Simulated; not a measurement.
# Mg3BiSb: band gap under strain, part 2 of 3

Plane waves, PAW. The steps go on from the part before.

## Step 4: No strain: HSE06

input.yaml reads:

```yaml
crystal:
  lattice:
    - [4.6161112644, 0.0, 0.0]
    - [-2.3080556322, 3.9976696216, 0.0]
    - [0.0, 0.0, 7.3220464635]
  atoms:
    - { symbol: Mg, position: [0.0, 0.0, 0.0049908389] }
    - { symbol: Mg, position: [0.3333333333, 0.6666666667, 0.3643664169] }
    - { symbol: Mg, position: [0.6666666667, 0.3333333333, 0.627093886] }
    - { symbol: Sb, position: [0.6666666667, 0.3333333333, 0.2280596356] }
    - { symbol: Bi, position: [0.3333333333, 0.6666666667, 0.7754892228] }
kpoints:
  mp_grid: { grid: [6, 6, 2] }
  band_path:
    path:
      - [0.0, 0.0, 0.0]
      - [0.5, 0.0, 0.0]
      - [0.3333333333, 0.3333333333, 0.0]
      - [0.0, 0.0, 0.5]
      - [0.5, 0.0, 0.5]
      - [0.3333333333, 0.3333333333, 0.5]
      - [-0.03125, 0.010417, 0.0]
      - [0.0, 0.416667, -0.341146]
    npoints: 1
hamiltonian:
  xc: hse06
scf:
  occupations: { method: fermi_dirac, width: 0.02 }
  n_extra_bands: 5
output:
  forces: true
  stress: true
  eigenvalues: true
```

Command:

```
$ dft run input.yaml --threads 4 --pin off --max-ram 4608MiB --backend cpu --events-out ev --progress --plain --runs-dir out
```

What it wrote, cut to the lines that bear on the results:

```text
Warning: output.stress: scf.convergence.dr2_threshold = 1e-7 eV (the SCF's general default) is looser than the 5e-10 eV advised for a printed stress (1e-10 eV for each atom of the cell: 5). What an SCF threshold leaves in a stress goes as its square root, and in the free energy as the [...]
Warning: output.stress: scf.exx.energy_threshold = 1e-6 eV is looser than the 5e-8 eV advised for a stress under a hybrid functional (1e-8 eV for each atom of the cell: 5). Every SCF of the exchange loop can meet its threshold on dr2 while the loop round them stops early: no threshold on [...]
Warning: RAYON_NUM_THREADS=4 ignored (pool sized by the plan → 4); use --threads N
[...]
Free energy (F): -24663.240507 eV
Frozen-core exchange: fock
[...]
E sigma→0 (E₀):  -24663.240507 eV
Fermi energy:    7.594070 eV
[...]
--- Forces (eV/Å), atoms counted from 1 ---
  atom   1  Mg     0.00000000     0.00000000    -0.00490417
  atom   2  Mg     0.00000000    -0.00000000    -0.01605942
  atom   3  Mg     0.00000000     0.00000000     0.01519694
  atom   4  Sb    -0.00000000    -0.00000000    -0.06296933
  atom   5  Bi     0.00000000     0.00000000     0.06863311
[...]
--- Stress (GPa, compression-positive) ---
       -0.120544       0.000000       0.000000
        0.000000      -0.120544      -0.000000
        0.000000       0.000000      -0.101901
  P = ⅓ Tr σ = -0.1143 GPa (-1.143 kbar)
--- Band table (eV; the first three rows and the last of 14) ---
[...]
```

It took 2 min on 4 threads of Arm Neoverse V1, shared host; peak memory 2.6 GiB.

Gap with HSE06: 0.41 eV, valence top at Γ, conduction bottom at (0.00, 0.42, -0.34). Least direct gap: 0.98 eV.

## Step 5: +0.7 % biaxial strain in x and y, z held: PBE

It is trigonal, P3m1 (No. 156); a = 4.650 Å, c = 7.322 Å in the conventional setting, 27.42 Å³ an atom. Mg has 3 Sb at 3.15 Å and 3 Bi at 3.17 Å; Mg has 3 Sb at 2.86 Å and 1 Bi at 3.01 Å; Mg has 3 Bi at 2.89 Å and 1 Sb at 2.92 Å and 3 Mg at 3.31 Å; Sb has 7 Mg at 2.86–3.15 Å; Bi has 7 Mg at 2.89–3.17 Å.

input.yaml reads:

```yaml
crystal:
  lattice:
    - [4.6498088766, 0.0, 0.0]
    - [-2.3249044383, 4.0268526099, 0.0]
    - [0.0, 0.0, 7.3220464635]
  atoms:
    - { symbol: Mg, position: [0.0, 0.0, 0.0048553206] }
    - { symbol: Mg, position: [0.3333333333, 0.6666666667, 0.3634673091] }
    - { symbol: Mg, position: [0.6666666667, 0.3333333333, 0.6279427751] }
    - { symbol: Sb, position: [0.6666666667, 0.3333333333, 0.2286357483] }
    - { symbol: Bi, position: [0.3333333333, 0.6666666667, 0.7750988471] }
kpoints:
  mp_grid: { grid: [6, 6, 4] }
  band_path:
    path:
      - [0.0, 0.0, 0.0]
      - [0.5, 0.0, 0.0]
      - [0.3333333333, 0.3333333333, 0.0]
      - [0.0, 0.0, 0.5]
      - [0.5, 0.0, 0.5]
      - [0.3333333333, 0.3333333333, 0.5]
      - [-0.03125, 0.002604, 0.0]
      - [0.0, 0.414062, -0.341146]
    npoints: 1
hamiltonian:
  xc: pbe
scf:
  occupations: { method: fermi_dirac, width: 0.02 }
  n_extra_bands: 5
output:
  forces: true
  stress: true
  eigenvalues: true
  write_density: true
  write_potential: true
  elf: true
  volumetric_format: npy
```

Command:

```
$ dft run input.yaml --threads 4 --pin off --max-ram 4608MiB --backend cpu --events-out ev --progress --plain --runs-dir out
```

What it wrote:

```text
Warning: RAYON_NUM_THREADS=4 ignored (pool sized by the plan → 4); use --threads N
scf.n_extra_bands = 5 over 30 filled bands (N_el = 60.0): the run solves 35 bands
[... 10 set-up lines as earlier in the session ...]
Crystal: 5 atoms, lattice volume = 137.099 Å³
Basis set: ecut = 420 eV, 2671 PW (Γ), exchange–correlation on 64×64×100 points (8 copies of the dense FFT grid, shifted against one another)
Bands: 35, of which v1, the nominal top of the filled ones, is band 30 counted from 1 (29 counted from 0)
[... 1 set-up line as earlier in the session ...]
Space group: P3m1 (ITA 156), of the structure as read, at distance tolerance 5.2e-5 Å
k-points: 24 of 144 (time reversal used)
[... 10 set-up lines as earlier in the session ...]
SCF iter   1: F=—  HF=-24653.916901 eV  |F-HF|=—  |Δ(HF+E_count)|=         —  Δρ=1.56e-3  dr2=6.06e-3  ethr=1.77e-3  ⟨swp⟩=8.0  Hψ=3728  notcnv=0
preconditioner: auto → Resta (q_TF=auto, 2.377 Å⁻¹)  ε∞=4.4  [insulator: Δε(μ)=0.143 eV  Ē_g=6.888 eV  σ=0.020 eV  W_gap=0.91  n_scr=34 (ndim 8)  ℏωp=12.7 eV  f_vac=0.024  D(μ)=0.11/eV (n_scr^D=0)  ε∞_Penn≈4.4]
SCF iter   2: F=—  HF=-24653.915419 eV  |F-HF|=—  |Δ(HF+E_count)|=   1.48e-3  Δρ=1.01e-3  dr2=2.71e-3  ethr=1.01e-5  ⟨swp⟩=2.1  Hψ=1513  notcnv=0  defer=11
SCF iter   3: F=—  HF=-24653.915266 eV  |F-HF|=—  |Δ(HF+E_count)|=   1.53e-4  Δρ=2.95e-4  dr2=2.31e-4  ethr=4.51e-6  ⟨swp⟩=2.0  Hψ=1120  notcnv=0  defer=13
SCF iter   4: F=—  HF=-24653.915201 eV  |F-HF|=—  |Δ(HF+E_count)|=   6.50e-5  Δρ=1.43e-4  dr2=5.18e-5  ethr=3.86e-7  ⟨swp⟩=2.0  Hψ=1124  notcnv=0  defer=13
SCF iter   5: F=—  HF=-24653.915176 eV  |F-HF|=—  |Δ(HF+E_count)|=   2.53e-5  Δρ=6.23e-5  dr2=7.95e-6  ethr=8.63e-8  ⟨swp⟩=2.3  Hψ=1277  notcnv=0  defer=13
SCF iter   6: F=—  HF=-24653.915173 eV  |F-HF|=—  |Δ(HF+E_count)|=   2.48e-6  Δρ=1.48e-5  dr2=7.04e-7  ethr=1.32e-8  ⟨swp⟩=2.0  Hψ=1256  notcnv=0  defer=13
SCF iter   7: F=-24653.915174 eV  HF=-24653.915173 eV  |F-HF|=4.04e-8  |Δ(HF+E_count)|=   8.11e-8  Δρ=4.69e-6  dr2=5.81e-8  ethr=1.67e-10  ⟨swp⟩=10.8  Hψ=6539  notcnv=0
SCF 1 converged in 7 iterations: F = -24653.915174 eV  dr2 = 5.81e-8
NSCF: frozen V_eff on 8 k-points
SCF converged after 7 iterations
Free energy (F): -24653.915174 eV
Harris-Foulkes:  -24653.915173 eV  (|F-HF|=4.04e-8)
Internal energy: -24653.915028 eV  (E = F + TS)
E sigma→0 (E₀):  -24653.915101 eV
Entropy (-TS):   -0.000145 eV (-0.029 meV/atom)
Fermi energy:    7.479266 eV
--- Per-component energies (eV) ---
  E_band       = -1370.469267
  E_kinetic    = 738.275142
  E_local      = -8267.761144  (includes V_loc(G=0)·N_el)
  E_nonlocal   = 1207.178847
  E_hartree    = 3087.078258
  E_xc         = -375.568659
  E_vxc        = -351.682498  (∫ρ·V_xc dr)
  E_paw        = -16119.207497  (= ΣΔE_a)
  E_vpaw       = -870.644277  (= ΣTr[D̂ρ^β])
  E_aug_tail   = -0.000452  (compensation charges beyond the density's cutoff)
  E_ewald      = -4923.909523
  E_smearing   = -0.000145  (= −TS)
  E_closure    = -0.000000  (closes the sum)
  Σ components = -24653.915174   (vs F -24653.915174, Δ=0.00e0)
--- Forces (eV/Å), atoms counted from 1 ---
  atom   1  Mg     0.00000000     0.00000000     0.01755420
  atom   2  Mg    -0.00000000     0.00000000     0.00885927
  atom   3  Mg     0.00000000     0.00000000    -0.05080819
  atom   4  Sb     0.00000000    -0.00000000    -0.15094595
  atom   5  Bi     0.00000000     0.00000000     0.17533298
  max |Σ_I F_I| component: 7.68e-6 eV/Å
--- Stress (GPa, compression-positive) ---
        0.296393       0.000000       0.000000
        0.000000       0.296393      -0.000000
        0.000000      -0.000000       0.497861
  P = ⅓ Tr σ = 0.3635 GPa (3.635 kbar)
--- Band table (eV; the first three rows and the last of 24) ---
  k-point 0: bands = ["-69.6859", "-69.0412", "-68.9579", "-36.4435", "-36.4368", "-36.4368", "-35.7965", "-35.7949", "-35.7949", "-35.7140", "-35.7140", "-35.7090", "-20.9312", "-20.9312", "-20.9259", "-20.9131", "-20.9131", "-14.6897", "-14.6897", "-14.6768", "-14.6524", "-14.6524", "-3.7074", "-2.0984", "2.5774", "6.2917", "6.2917", "7.1048", "7.1048", "7.4204", "7.7820", "8.3596", "10.4079", "10.4079", "11.3125"]
  k-point 1: bands = ["-69.6859", "-69.0412", "-68.9579", "-36.4435", "-36.4368", "-36.4368", "-35.7965", "-35.7949", "-35.7949", "-35.7140", "-35.7140", "-35.7090", "-20.9312", "-20.9312", "-20.9259", "-20.9131", "-20.9131", "-14.6897", "-14.6897", "-14.6768", "-14.6524", "-14.6524", "-3.6525", "-2.2350", "3.0561", "5.9137", "6.3689", "6.3689", "7.0192", "7.0192", "8.4419", "8.8771", "10.1825", "10.1825", "11.0612"]
  k-point 2: bands = ["-69.6859", "-69.0412", "-68.9579", "-36.4435", "-36.4368", "-36.4368", "-35.7965", "-35.7949", "-35.7949", "-35.7140", "-35.7140", "-35.7090", "-20.9312", "-20.9312", "-20.9259", "-20.9131", "-20.9131", "-14.6897", "-14.6897", "-14.6768", "-14.6524", "-14.6524", "-3.5887", "-2.3742", "4.1191", "4.4598", "6.4782", "6.4782", "6.8994", "6.8994", "8.7948", "8.9239", "10.0567", "10.0567", "10.9235"]
  k-point 23: bands = ["-69.6859", "-69.0412", "-68.9579", "-36.4435", "-36.4369", "-36.4369", "-35.7965", "-35.7951", "-35.7951", "-35.7140", "-35.7140", "-35.7089", "-20.9311", "-20.9309", "-20.9247", "-20.9128", "-20.9127", "-14.6894", "-14.6887", "-14.6717", "-14.6509", "-14.6507", "-2.9532", "-1.5296", "3.1030", "3.2320", "3.4632", "4.1847", "6.4148", "6.5213", "8.9244", "9.2150", "9.8484", "9.9500", "12.1371"]
```

Run time: 4.7 s. Hardware: 4 threads of Arm Neoverse V1, shared host; peak memory 0.46 GiB.

With PBE the last filled band overlaps the next by 0.06 eV, so there is no gap.

Near the gap, in eV above the top of the last filled band v; c is the band after it:

```
point    v−1      v     c   c+1
    Γ  -0.32  -0.01  0.35  0.93
    M  -2.18  -0.84  0.29  1.71
    K  -2.47  -2.45  0.24  4.06
    A  -0.53  -0.53  1.37  1.49
    L  -1.54  -1.47  0.33  1.18
    H  -1.01  -0.91  1.49  1.79
```

## Step 6: +0.7 % biaxial strain in x and y, z held: r2SCAN

Edit input.yaml of step 5 so:

```diff
@@ -25,3 +25,3 @@
 hamiltonian:
-  xc: pbe
+  xc: r2scan
 scf:
```

Command:

```
$ dft run input.yaml --threads 4 --pin off --max-ram 4608MiB --backend cpu --events-out ev --progress --plain --runs-dir out
```

What it wrote, cut to the lines that bear on the results:

```text
Warning: RAYON_NUM_THREADS=4 ignored (pool sized by the plan → 4); use --threads N
scf.n_extra_bands = 5 over 30 filled bands (N_el = 60.0): the run solves 35 bands
[...]
[... 4 set-up lines as earlier in the session ...]
[...]
  atom   2  Mg     0.00000000    -0.00000000     0.00045631
  atom   3  Mg     0.00000000     0.00000000    -0.00163355
  atom   4  Sb     0.00000000    -0.00000000     0.00250464
  atom   5  Bi     0.00000000     0.00000000     0.00040329
[...]
--- Stress (GPa, compression-positive) ---
       -0.808746       0.000000       0.000000
        0.000000      -0.808746      -0.000000
        0.000000      -0.000000      -0.291419
  P = ⅓ Tr σ = -0.6363 GPa (-6.363 kbar)
--- Band table (eV; the first three rows and the last of 24) ---
[...]
```

Run time: 8.9 s. Hardware: 4 threads of Arm Neoverse V1, shared host; peak memory 0.7 GiB.

r2SCAN gives an indirect gap of 0.37 eV, from Γ to (0.00, 0.41, -0.34); the least direct gap is 0.93 eV.

Stress along x, y, z: -0.81, -0.81, -0.29 GPa (compression positive).

## Step 7: +0.7 % biaxial strain in x and y, z held: HSE06

Edit input.yaml of step 6 so:

```diff
@@ -12,3 +12,3 @@
 kpoints:
-  mp_grid: { grid: [6, 6, 4] }
+  mp_grid: { grid: [6, 6, 2] }
   band_path:
@@ -25,3 +25,3 @@
 hamiltonian:
-  xc: r2scan
+  xc: hse06
 scf:
@@ -33,5 +33 @@
   eigenvalues: true
-  write_density: true
-  write_potential: true
-  elf: true
-  volumetric_format: npy
```

Command:

```
$ dft run input.yaml --threads 4 --pin off --max-ram 4608MiB --backend cpu --events-out ev --progress --plain --runs-dir out
```

What it wrote, cut to the lines that bear on the results:

```text
Warning: output.stress: scf.convergence.dr2_threshold = 1e-7 eV (the SCF's general default) is looser than the 5e-10 eV advised for a printed stress (1e-10 eV for each atom of the cell: 5). What an SCF threshold leaves in a stress goes as its square root, and in the free energy as the [...]
Warning: output.stress: scf.exx.energy_threshold = 1e-6 eV is looser than the 5e-8 eV advised for a stress under a hybrid functional (1e-8 eV for each atom of the cell: 5). Every SCF of the exchange loop can meet its threshold on dr2 while the loop round them stops early: no threshold on [...]
Warning: RAYON_NUM_THREADS=4 ignored (pool sized by the plan → 4); use --threads N
[...]
Free energy (F): -24663.233848 eV
Frozen-core exchange: fock
[...]
E sigma→0 (E₀):  -24663.233848 eV
Fermi energy:    7.462592 eV
[...]
--- Forces (eV/Å), atoms counted from 1 ---
  atom   1  Mg     0.00000000     0.00000000    -0.00416005
  atom   2  Mg     0.00000000    -0.00000000    -0.01442809
  atom   3  Mg     0.00000000     0.00000000     0.01353003
  atom   4  Sb    -0.00000000    -0.00000000    -0.06098686
  atom   5  Bi     0.00000000     0.00000000     0.06592295
[...]
--- Stress (GPa, compression-positive) ---
       -0.907680       0.000000      -0.000000
        0.000000      -0.907680      -0.000000
        0.000000      -0.000000      -0.389814
  P = ⅓ Tr σ = -0.7351 GPa (-7.351 kbar)
--- Band table (eV; the first three rows and the last of 14) ---
[...]
```

Run time: 2 min. Hardware: 4 threads of Arm Neoverse V1, shared host; peak memory 2.7 GiB.

Gap with HSE06: 0.35 eV, valence top at Γ, conduction bottom at (0.00, 0.41, -0.34). Least direct gap: 0.87 eV.

(Continued in part 3 of 3.)
